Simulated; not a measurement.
# Bi2Pd: relaxation and properties, part 2 of 3

The task, for Bi2Pd: find the equilibrium cell, compute bands, density of states and charges and compare with the cell as listed.

DFT PBE, scalar-relativistic, plane waves, PAW. The steps go on from the part before.

## Step 3: Full relaxation

input.yaml

```yaml
crystal:
  lattice:
    - [6.37, -2.125, 0.0]
    - [6.37, 2.125, 0.0]
    - [-1.23385, 0.0, 5.529]
  atoms:
    - { symbol: Bi, position: [0.156, 0.156, 0.321] }
    - { symbol: Bi, position: [0.844, 0.844, 0.679] }
    - { symbol: Bi, position: [0.576, 0.576, 0.796] }
    - { symbol: Bi, position: [0.424, 0.424, 0.204] }
    - { symbol: Pd, position: [0.226, 0.226, 0.82] }
    - { symbol: Pd, position: [0.774, 0.774, 0.18] }
basis:
  ecutwfc: 420
kpoints:
  mp_grid: { grid: [10, 10, 6] }
hamiltonian:
  xc: pbe
scf:
  occupations: { method: gaussian, width: 0.1 }
output:
  forces: true
  stress: true
  eigenvalues: true
  write_density: true
  write_potential: true
  elf: true
  volumetric_format: npy
relax:
  adjacent_minimum: "off"
  f_tol: 0.005
  max_steps: 80
  cell: { stress_tol: 0.05 }
```

Started as:

```
dft run input.yaml --threads 1 --pin off --max-ram 2560MiB --backend cpu --events-out ev --progress --plain --runs-dir out
```

Standard output:

```text
Warning: RAYON_NUM_THREADS=1 ignored (pool sized by the plan → 1); use --threads N
Engine: dft, aarch64-unknown-linux-gnu
Pseudopotentials: kind: paw
Pseudopotential: Bi, paw, valence charge 15, recommended cutoff 420 eV (normal), Bi.paw
Pseudopotential: Pd, paw, valence charge 18, recommended cutoff 420 eV (normal), Pd.paw
Functional definition: PBE
  parameter kappa = 0.804
  parameter beta = 0.06672455060314922
  exchange = pbe_x(kappa = kappa, mu = beta*pi^2/3)
  correlation = pbe_c(beta = beta)
Crystal: 6 atoms, lattice volume = 149.684 Å³
Basis set: ecut = 420 eV, 2919 PW (Γ), exchange–correlation on 90×90×80 points (8 copies of the dense FFT grid, shifted against one another)
Bands: 58, of which v1, the nominal top of the filled ones, is band 48 counted from 1 (47 counted from 0)
Symmetry: 4 space group operations
Space group: C2/m (ITA 12), of the structure as read, at distance tolerance 5.3e-5 Å
k-points: 172 of 600
Non-local potential: Bi, projectors of the file, l = 0: 2, l = 1: 2, l = 2: 2, l = 3: 2
Non-local potential: Pd, projectors of the file, l = 0: 2, l = 1: 2, l = 2: 2, l = 3: 1
PAW form: soft (Blöchl's): semilocal exchange-correlation on the pseudo side does not see the compensation charge
PAW one-centre angular grid: Bi, 590 points (default); XC on 64 Gauss nodes
PAW one-centre angular grid: Pd, 590 points (default); XC on 64 Gauss nodes
Initial density: superposition of atomic densities (neutral atoms: chi_scale 0, normalization atom), corrected by the library's trained network
Initial wavefunctions: pseudopotential atomic-orbital guess
Functional: x = pbe(κ = 0.804, μ = 0.2195149727645171), c = pbe(β = 0.06672455060314922)
SCF iter   1: F=—  HF=-63533.205628 eV  |F-HF|=—  |Δ(HF+E_count)|=         —  Δρ=2.08e-3  dr2=8.80e-3  ethr=1.77e-3  ⟨swp⟩=7.6  Hψ=39296  notcnv=0  defer=78
preconditioner: auto → Kerker (q_TF=auto, 2.534 Å⁻¹)  [metal: Δε(μ)=0.012 eV  Ē_g=17.229 eV  σ=0.100 eV  W_gap=0.07  n_scr=38 (ndim 8)  ℏωp=27.1 eV  f_vac=0.001  D(μ)=2.69/eV (n_scr^D=12)]
SCF iter   2: F=—  HF=-63533.207543 eV  |F-HF|=—  |Δ(HF+E_count)|=   1.91e-3  Δρ=1.25e-3  dr2=3.46e-3  ethr=9.17e-6  ⟨swp⟩=2.2  Hψ=15323  notcnv=0  defer=92
SCF iter   3: F=—  HF=-63533.207697 eV  |F-HF|=—  |Δ(HF+E_count)|=   1.54e-4  Δρ=2.35e-4  dr2=2.59e-4  ethr=3.60e-6  ⟨swp⟩=2.1  Hψ=11407  notcnv=0  defer=92
SCF iter   4: F=—  HF=-63533.207656 eV  |F-HF|=—  |Δ(HF+E_count)|=   4.07e-5  Δρ=8.94e-5  dr2=3.70e-5  ethr=2.70e-7  ⟨swp⟩=2.2  Hψ=11826  notcnv=0  defer=92
SCF iter   5: F=—  HF=-63533.207656 eV  |F-HF|=—  |Δ(HF+E_count)|=   5.46e-8  Δρ=4.14e-5  dr2=5.75e-6  ethr=3.86e-8  ⟨swp⟩=2.0  Hψ=11394  notcnv=0  defer=92
SCF iter   6: F=—  HF=-63533.207656 eV  |F-HF|=—  |Δ(HF+E_count)|=   7.20e-7  Δρ=1.44e-5  dr2=9.44e-7  ethr=5.98e-9  ⟨swp⟩=2.0  Hψ=13394  notcnv=0  defer=92
SCF iter   7: F=-63533.207656 eV  HF=-63533.207656 eV  |F-HF|=4.19e-8  |Δ(HF+E_count)|=   9.81e-8  Δρ=5.43e-6  dr2=8.98e-8  ethr=1.04e-10  ⟨swp⟩=13.5  Hψ=80169  notcnv=0
SCF 1 converged in 7 iterations: F = -63533.207656 eV  dr2 = 8.98e-8
relax step   1: F+E_penalty+E_count = -63533.20765563 eV  Δ(F+E_penalty+E_count) = +0.000e0 eV  max|allowed force component| = 5.101e-1 eV/Å  Δτ_max = 0.0000 Å  P = +4.237 GPa  Ω = 149.684 Å³  (7 SCF iters, dr2 threshold 1.00e-7 eV, accepted)
Crystal: 6 atoms, lattice volume = 166.375 Å³
Basis set: ecut = 420 eV, 3263 PW (Γ), exchange–correlation on 90×90×80 points (8 copies of the dense FFT grid, shifted against one another)
Initial density: handed on by an earlier stage of this run
Initial wavefunctions: those handed on with the density
iter 1 solved again at ethr=7.67e-4 eV; its pass at ethr=3.10e-3 eV (dr2=7.36e-1 eV) is discarded
SCF iter   1: F=—  HF=-63533.335815 eV  |F-HF|=—  |Δ(HF+E_count)|=         —  Δρ=1.42e-2  dr2=7.19e-1  ethr=7.67e-4  ⟨swp⟩=1.3  Hψ=53061  notcnv=0
preconditioner: auto → Kerker (q_TF=auto, 2.489 Å⁻¹)  [metal: Δε(μ)=0.015 eV  Ē_g=16.780 eV  σ=0.100 eV  W_gap=0.09  n_scr=42 (ndim 8)  ℏωp=25.7 eV  f_vac=0.006  D(μ)=2.70/eV (n_scr^D=12)]
SCF iter   2: F=—  HF=-63533.257789 eV  |F-HF|=—  |Δ(HF+E_count)|=   7.80e-2  Δρ=6.90e-3  dr2=2.06e-1  ethr=7.49e-4  ⟨swp⟩=1.8  Hψ=10382  notcnv=0
SCF iter   3: F=—  HF=-63533.226149 eV  |F-HF|=—  |Δ(HF+E_count)|=   3.16e-2  Δρ=1.45e-3  dr2=1.52e-2  ethr=2.14e-4  ⟨swp⟩=1.2  Hψ=10041  notcnv=0
SCF iter   4: F=—  HF=-63533.224514 eV  |F-HF|=—  |Δ(HF+E_count)|=   1.64e-3  Δρ=4.80e-4  dr2=7.58e-4  ethr=1.59e-5  ⟨swp⟩=1.8  Hψ=11926  notcnv=0  defer=2
SCF iter   5: F=—  HF=-63533.224386 eV  |F-HF|=—  |Δ(HF+E_count)|=   1.28e-4  Δρ=1.68e-4  dr2=1.33e-4  ethr=7.90e-7  ⟨swp⟩=2.0  Hψ=12432  notcnv=0  defer=2
SCF iter   6: F=—  HF=-63533.224370 eV  |F-HF|=—  |Δ(HF+E_count)|=   1.61e-5  Δρ=6.69e-5  dr2=1.16e-5  ethr=1.38e-7  ⟨swp⟩=2.0  Hψ=11741  notcnv=0  defer=2
SCF iter   7: F=—  HF=-63533.224369 eV  |F-HF|=—  |Δ(HF+E_count)|=   8.70e-7  Δρ=1.68e-5  dr2=1.38e-6  ethr=1.21e-8  ⟨swp⟩=2.0  Hψ=12023  notcnv=0  defer=2
SCF iter   8: F=-63533.224368 eV  HF=-63533.224369 eV  |F-HF|=1.74e-7  |Δ(HF+E_count)|=   1.15e-8  Δρ=9.42e-6  dr2=2.67e-7  ethr=6.25e-10  ⟨swp⟩=14.9  Hψ=84538  notcnv=0
SCF 2 converged in 8 iterations: F = -63533.224368 eV  dr2 = 2.67e-7
  Residual-converged pass: ⟨swp⟩=1.1  Hψ=10674  notcnv=0  max |occ|·‖R‖ = 7.1e-9 eV (tolerance 1.0e-8 eV)  dr2=2.67e-7  dr2_onsite=9.54e-9  max |Δocc| = 4.8e-10
relax step   2: F+E_penalty+E_count = -63533.22436850 eV  Δ(F+E_penalty+E_count) = -1.671e-2 eV  max|allowed force component| = 2.904e-1 eV/Å  Δτ_max = 0.0685 Å  P = -3.629 GPa  Ω = 166.375 Å³  energy of the carried Pulay correction = -4.612e-3 eV  (8 SCF iters, dr2 threshold 6.00e-7 eV, accepted)
Crystal: 6 atoms, lattice volume = 158.417 Å³
Basis set: ecut = 420 eV, 3111 PW (Γ), exchange–correlation on 90×90×80 points (8 copies of the dense FFT grid, shifted against one another)
iter 1 solved again at ethr=1.53e-4 eV; its pass at ethr=3.10e-3 eV (dr2=1.47e-1 eV) is discarded
SCF iter   1: F=—  HF=-63533.351746 eV  |F-HF|=—  |Δ(HF+E_count)|=         —  Δρ=6.29e-3  dr2=1.48e-1  ethr=1.53e-4  ⟨swp⟩=1.4  Hψ=44708  notcnv=0
preconditioner: auto → Kerker (q_TF=auto, 2.510 Å⁻¹)  [metal: Δε(μ)=0.013 eV  Ē_g=16.965 eV  σ=0.100 eV  W_gap=0.07  n_scr=38 (ndim 8)  ℏωp=26.4 eV  f_vac=0.002  D(μ)=2.69/eV (n_scr^D=12)]
SCF iter   2: F=—  HF=-63533.337766 eV  |F-HF|=—  |Δ(HF+E_count)|=   1.40e-2  Δρ=3.01e-3  dr2=4.35e-2  ethr=1.53e-4  ⟨swp⟩=1.0  Hψ=9976  notcnv=0
SCF iter   3: F=—  HF=-63533.331886 eV  |F-HF|=—  |Δ(HF+E_count)|=   5.88e-3  Δρ=6.73e-4  dr2=3.35e-3  ethr=4.53e-5  ⟨swp⟩=1.1  Hψ=10001  notcnv=0
SCF iter   4: F=—  HF=-63533.331523 eV  |F-HF|=—  |Δ(HF+E_count)|=   3.63e-4  Δρ=1.93e-4  dr2=9.72e-5  ethr=3.49e-6  ⟨swp⟩=2.0  Hψ=12066  notcnv=0
SCF iter   5: F=—  HF=-63533.331522 eV  |F-HF|=—  |Δ(HF+E_count)|=   1.07e-6  Δρ=6.17e-5  dr2=1.76e-5  ethr=1.01e-7  ⟨swp⟩=2.0  Hψ=12727  notcnv=0
SCF iter   6: F=—  HF=-63533.331520 eV  |F-HF|=—  |Δ(HF+E_count)|=   1.80e-6  Δρ=2.22e-5  dr2=1.29e-6  ethr=1.83e-8  ⟨swp⟩=2.0  Hψ=11094  notcnv=0
SCF iter   7: F=-63533.331520 eV  HF=-63533.331520 eV  |F-HF|=3.69e-8  |Δ(HF+E_count)|=   3.47e-8  Δρ=6.56e-6  dr2=1.62e-7  ethr=6.25e-10  ⟨swp⟩=12.0  Hψ=75243  notcnv=0
SCF 3 converged in 7 iterations: F = -63533.331520 eV  dr2 = 1.62e-7
relax step   3: F+E_penalty+E_count = -63533.33151978 eV  Δ(F+E_penalty+E_count) = -1.072e-1 eV  max|allowed force component| = 6.638e-2 eV/Å  Δτ_max = 0.0186 Å  P = -0.580 GPa  Ω = 158.417 Å³  energy of the carried Pulay correction = -2.475e-3 eV  (7 SCF iters, dr2 threshold 6.00e-7 eV, accepted)
[... 11 lines left out ...]
relax step   4: F+E_penalty+E_count = -63533.33659414 eV  Δ(F+E_penalty+E_count) = -5.074e-3 eV  max|allowed force component| = 1.982e-2 eV/Å  Δτ_max = 0.0310 Å  P = -0.014 GPa  Ω = 157.278 Å³  energy of the carried Pulay correction = -2.160e-3 eV  (6 SCF iters, dr2 threshold 6.00e-7 eV, accepted)
[... 11 lines left out ...]
relax step   5: F+E_penalty+E_count = -63533.33734596 eV  Δ(F+E_penalty+E_count) = -7.518e-4 eV  max|allowed force component| = 7.829e-3 eV/Å  Δτ_max = 0.0076 Å  P = -0.018 GPa  Ω = 157.262 Å³  energy of the carried Pulay correction = -2.156e-3 eV  (6 SCF iters, dr2 threshold 7.76e-8 eV, accepted)
[... 12 lines left out ...]
relax step   6: F+E_penalty+E_count = -63533.33738445 eV  Δ(F+E_penalty+E_count) = -3.849e-5 eV  max|allowed force component| = 1.540e-3 eV/Å  Δτ_max = 0.0019 Å  P = -0.000 GPa  Ω = 157.283 Å³  energy of the carried Pulay correction = -2.161e-3 eV  (6 SCF iters, dr2 threshold 3.83e-9 eV, accepted)
Basis set: ecut = 420 eV, 3095 PW (Γ), exchange–correlation on 96×96×80 points (8 copies of the dense FFT grid, shifted against one another)
Initial wavefunctions: pseudopotential atomic-orbital guess (no wavefunctions were taken with the density)
iter 1 solved again at ethr=1.22e-7 eV; its pass at ethr=3.10e-3 eV (dr2=1.17e-4 eV) is discarded
SCF iter   1: F=—  HF=-63533.337886 eV  |F-HF|=—  |Δ(HF+E_count)|=         —  Δρ=3.45e-4  dr2=5.37e-6  ethr=1.22e-7  ⟨swp⟩=4.3  Hψ=70716  notcnv=0
SCF iter   2: F=—  HF=-63533.338871 eV  |F-HF|=—  |Δ(HF+E_count)|=   9.85e-4  Δρ=1.75e-4  dr2=1.38e-6  ethr=5.59e-9  ⟨swp⟩=2.1  Hψ=12785  notcnv=0
SCF iter   3: F=—  HF=-63533.339244 eV  |F-HF|=—  |Δ(HF+E_count)|=   3.73e-4  Δρ=6.92e-6  dr2=7.11e-9  ethr=1.43e-9  ⟨swp⟩=2.0  Hψ=12649  notcnv=0
SCF iter   4: F=—  HF=-63533.339245 eV  |F-HF|=—  |Δ(HF+E_count)|=   4.51e-7  Δρ=8.19e-7  dr2=7.64e-10  ethr=7.41e-12  ⟨swp⟩=2.0  Hψ=17904  notcnv=0
SCF iter   5: F=—  HF=-63533.339245 eV  |F-HF|=—  |Δ(HF+E_count)|=  8.29e-10  Δρ=2.89e-7  dr2=1.70e-10  ethr=1.00e-12  ⟨swp⟩=1.1  Hψ=9992  notcnv=0
SCF iter   6: F=-63533.339245 eV  HF=-63533.339245 eV  |F-HF|=3.64e-11  |Δ(HF+E_count)|=  3.57e-10  Δρ=8.19e-8  dr2=2.08e-11  ethr=1.00e-12  ⟨swp⟩=7.5  Hψ=49043  notcnv=0
SCF 7 converged in 6 iterations: F = -63533.339245 eV  dr2 = 2.08e-11
relax step   7: F+E_penalty+E_count = -63533.33924455 eV  Δ(F+E_penalty+E_count) = -1.860e-3 eV  max|allowed force component| = 1.404e-3 eV/Å  Δτ_max = 0.0000 Å  P = -0.012 GPa  Ω = 157.283 Å³  stress off target by 1.67e-2 GPa  SCF on the basis re-selected at this cell (its energy is not comparable with the rows above)  (6 SCF iters)
basis re-selected at this cell: Δ(F+E_penalty+E_count) = -1.860e-3 eV, ΔP = -0.012 GPa vs the last step (what re-selecting the basis moved, of the pressure what is left beyond the Pulay correction that the steps carried, after the strain that the cell walked since its last selection, with what the two solves' SCF thresholds leave and, on support functions, any second-order correction that the steps lacked; it is no measure of the basis error at this ecutwfc). The dense FFT grid was sized anew with the basis: this SCF ran on 48×48×40 points, the steps before it on 45×45×40, so part of this shift can come from that change (see relax.cell in the input reference). This SCF's stress stands 1.67e-2 GPa from its target on what of the cell is left free (relax.cell.stress_tol is 5.00e-2 GPa) and its largest allowed force component is 1.40e-3 eV/Å (relax.f_tol is 5.00e-3 eV/Å): within both
SCF converged after 6 iterations
Free energy (F): -63533.339245 eV
Harris-Foulkes:  -63533.339245 eV  (|F-HF|=3.64e-11)
Internal energy: -63533.326596 eV  (E = F + TS)
E sigma→0 (E₀):  -63533.332920 eV
Entropy (-TS):   -0.012649 eV (-2.108 meV/atom)
Fermi energy:    12.890218 eV
--- Per-component energies (eV) ---
  E_band       = -792.583944
  E_kinetic    = 2238.118743
  E_local      = -11641.854892  (includes V_loc(G=0)·N_el)
  E_nonlocal   = 2675.620257
  E_hartree    = 4371.701818
  E_xc         = -942.924010
  E_vxc        = -1000.895511  (∫ρ·V_xc dr)
  E_paw        = -50155.481711  (= ΣΔE_a)
  E_vpaw       = -1806.974721  (= ΣTr[D̂ρ^β])
  E_aug_tail   = -0.001358  (compensation charges beyond the density's cutoff)
  E_ewald      = -10078.505443
  E_smearing   = -0.012649  (= −TS)
  E_closure    = -0.000000  (closes the sum)
  Σ components = -63533.339245   (vs F -63533.339245, Δ=0.00e0)
--- Forces (eV/Å), atoms counted from 1 ---
  atom   1  Bi    -0.00044928     0.00000000    -0.00137915
  atom   2  Bi     0.00044928    -0.00000000     0.00137915
  atom   3  Bi     0.00081036    -0.00000000     0.00021141
  atom   4  Bi    -0.00081036     0.00000000    -0.00021141
  atom   5  Pd     0.00094773     0.00000000     0.00140438
  atom   6  Pd    -0.00094773    -0.00000000    -0.00140438
  max |Σ_I F_I| component: 1.08e-19 eV/Å
--- Stress (GPa, compression-positive) ---
       -0.016662      -0.000000       0.000367
       -0.000000      -0.011606       0.000000
        0.000367       0.000000      -0.008267
  P = ⅓ Tr σ = -0.0122 GPa (-0.122 kbar)
--- Band table (eV; the first three rows and the last of 172) ---
  k-point 0: bands = ["-71.5945", "-71.5848", "-37.4025", "-37.3615", "-37.3331", "-37.3256", "-37.3086", "-37.3067", "-10.0390", "-10.0105", "-9.9960", "-9.9950", "-9.9940", "-9.9800", "-9.9718", "-9.9708", "-9.9505", "-9.9484", "-9.9323", "-9.8955", "-9.8894", "-9.8607", "-9.8513", "-9.8488", "-9.8431", "-9.8362", "-9.8284", "-9.8219", "0.0490", "2.4986", "2.7136", "2.7334", "7.9890", "8.4903", "8.5588", "8.7668", "9.0921", "9.1206", "9.8561", "10.3161", "10.4467", "10.5556", "10.7425", "10.7731", "11.0941", "11.6600", "12.7406", "13.0466", "13.2300", "15.1973", "15.3145", "15.5702", "16.0130", "16.3273", "16.8044", "17.1753", "17.6783", "19.1951"]
  k-point 1: bands = ["-71.5945", "-71.5848", "-37.4025", "-37.3615", "-37.3331", "-37.3256", "-37.3086", "-37.3067", "-10.0385", "-10.0116", "-9.9992", "-9.9939", "-9.9912", "-9.9764", "-9.9712", "-9.9707", "-9.9511", "-9.9496", "-9.9333", "-9.9018", "-9.8832", "-9.8649", "-9.8547", "-9.8446", "-9.8425", "-9.8324", "-9.8310", "-9.8210", "0.1675", "2.2244", "2.6221", "2.9165", "7.7196", "8.1616", "8.7541", "9.1543", "9.1767", "9.2477", "9.8130", "10.3218", "10.4678", "10.5796", "10.6258", "10.6787", "11.0246", "11.9631", "12.6389", "13.3445", "13.6316", "14.8346", "14.9812", "15.4263", "15.4532", "16.1311", "16.8258", "17.6491", "18.0265", "19.3114"]
  k-point 2: bands = ["-71.5945", "-71.5848", "-37.4025", "-37.3614", "-37.3331", "-37.3257", "-37.3086", "-37.3068", "-10.0371", "-10.0129", "-10.0026", "-9.9927", "-9.9855", "-9.9730", "-9.9719", "-9.9679", "-9.9563", "-9.9495", "-9.9325", "-9.9158", "-9.8708", "-9.8691", "-9.8512", "-9.8462", "-9.8415", "-9.8363", "-9.8288", "-9.8196", "0.5115", "1.6755", "2.4975", "3.1385", "7.4822", "8.0619", "8.7547", "8.7994", "9.2307", "9.7887", "9.8858", "10.2410", "10.3464", "10.4440", "10.6475", "10.8705", "11.4341", "12.5467", "12.8971", "13.6746", "13.9557", "14.1848", "14.5198", "14.8949", "14.9156", "16.0389", "16.4070", "18.1240", "18.8464", "19.3481"]
  k-point 171: bands = ["-71.5945", "-71.5848", "-37.4025", "-37.3614", "-37.3331", "-37.3258", "-37.3085", "-37.3068", "-10.0418", "-10.0089", "-10.0040", "-9.9959", "-9.9925", "-9.9727", "-9.9684", "-9.9661", "-9.9656", "-9.9442", "-9.9361", "-9.9099", "-9.8598", "-9.8591", "-9.8555", "-9.8538", "-9.8422", "-9.8384", "-9.8319", "-9.8124", "1.1557", "1.7785", "1.9263", "2.3065", "8.2697", "8.5680", "8.9032", "9.2184", "9.3286", "9.7875", "9.9426", "10.0594", "10.1804", "10.3688", "10.8102", "10.9700", "11.5257", "11.7584", "12.0312", "13.1549", "13.4600", "14.7643", "15.2605", "15.3245", "15.9611", "16.1565", "17.6083", "17.7117", "18.3743", "18.4837"]
--- Relaxed structure (6 steps of the walk, 6 accepted, 1 SCFs on fresh bases) ---
  F+E_penalty+E_count = -63533.33924455 eV   max|allowed force component| = 1.404e-3 eV/Å   (the final SCF, on the basis selected at the relaxed cell)
  cell:  # Å, volume = 157.2826 Å³
    - [6.459388951355361, -2.1708106800789055, -0.035595157855605755]
    - [6.459388951355361, 2.1708106800789055, -0.035595157855605755]
    - [-1.282060076203054, 0.0, 5.615441745579375]
  atoms:
    - { symbol: Bi, position: [0.1592059066629812, 0.1592059066629812, 0.31589547402462037] }
    - { symbol: Bi, position: [0.8407940933370186, 0.8407940933370186, 0.6841045259753795] }
    - { symbol: Bi, position: [0.5736493182022594, 0.5736493182022594, 0.7942031129252273] }
    - { symbol: Bi, position: [0.4263506817977406, 0.4263506817977406, 0.20579688707477234] }
    - { symbol: Pd, position: [0.22351539564320322, 0.22351539564320322, 0.8320875181809737] }
    - { symbol: Pd, position: [0.7764846043567969, 0.7764846043567969, 0.16791248181902602] }
```

Wall time 9.2 min (1 thread of Arm Neoverse V2, shared host); peak memory 1.2 GiB.

The steps of the relaxation:

```
step  E - E(step 1) (eV/cell)  largest force component (eV/Å)  pressure (GPa)  volume (Å³)
   1                   0.0000                          0.5101            4.24       149.68
   2                  -0.0167                          0.2904           -3.63       166.37
   3                  -0.1239                          0.0664           -0.58       158.42
   4                  -0.1289                          0.0198           -0.01       157.28
   5                  -0.1297                          0.0078           -0.02       157.26
   6                  -0.1297                          0.0015            0.00       157.28
   7                  -0.1316                          0.0014           -0.01       157.28
```

Step 1 is the start. Step 7 repeats the geometry before it on a plane-wave basis chosen anew for that cell, so its energy need not be comparable with the rows above.

Lengths and angles in the start's conventional setting:

|  | before | after | change |
| --- | --- | --- | --- |
| a (Å) | 12.740 | 12.919 | +1.4 % |
| b (Å) | 4.250 | 4.342 | +2.2 % |
| c (Å) | 5.665 | 5.760 | +1.7 % |
| β (°) | 102.58 | 103.18 | +0.6 % |
| volume (Å³/atom) | 24.95 | 26.21 | +5.1 % |
| shortest distance (Å) | 2.773 | 2.884 | +4.0 % |
| space group (0.01 Å) | C2/m | C2/m | same |

Forces and stress were held to the start's 4 operations: a distortion of lower symmetry was not tested.

Axes a, b and c in the maps are those of this run's conventional cell (a, b, c = 12.919, 4.342, 5.760 Å).

Density in a lattice plane of the grid's cell (edges 12.92 and 5.76 Å, at 0.000 of the third edge), which holds Bi and Pd.

Ten even steps from ' ' (0.03 e/Å³) to '@' (11.13 e/Å³):
```
        ..@@@@..          ::==::                
        ::##==            ==++..      ..++==    
                                      ::++--    
                                                
      --++::                                    
      ==++..      ..++==            ==##::      
                  ::==::          ..@@@@..      
                                                
```
Columns run along the first of these edges and rows up along the second, over one cell in 24 and 8 even steps from the bottom left corner. Atoms in the plane (fractional): Bi at (0.16, 0.32), Bi at (0.84, 0.68), Bi at (0.57, 0.79), Bi at (0.43, 0.21), Pd at (0.22, 0.83), Pd at (0.78, 0.17).

ELF in the same plane.

Ten even steps from '0' (0.03) to '9' (0.52):
```
112388883325762653346775
112399943116821753571388
002344331015888623651586
005776520145554102567750
068515632688851013344320
188317535712861134999321
157764335626752338888321
001334534667776643543310
```
Columns run along the first of these edges and rows up along the second, over one cell in 24 and 8 even steps from the bottom left corner. Atoms in the plane (fractional): Bi at (0.16, 0.32), Bi at (0.84, 0.68), Bi at (0.57, 0.79), Bi at (0.43, 0.21), Pd at (0.22, 0.83), Pd at (0.78, 0.17).

Both are smooth fields of the valence electrons: close to the nuclei they are not physical.

Outside the cores ELF peaks at 0.49 beside Bi, off the lines to its neighbours, 1.3 Å from Bi.

(Part 2 of 3 ends here.)
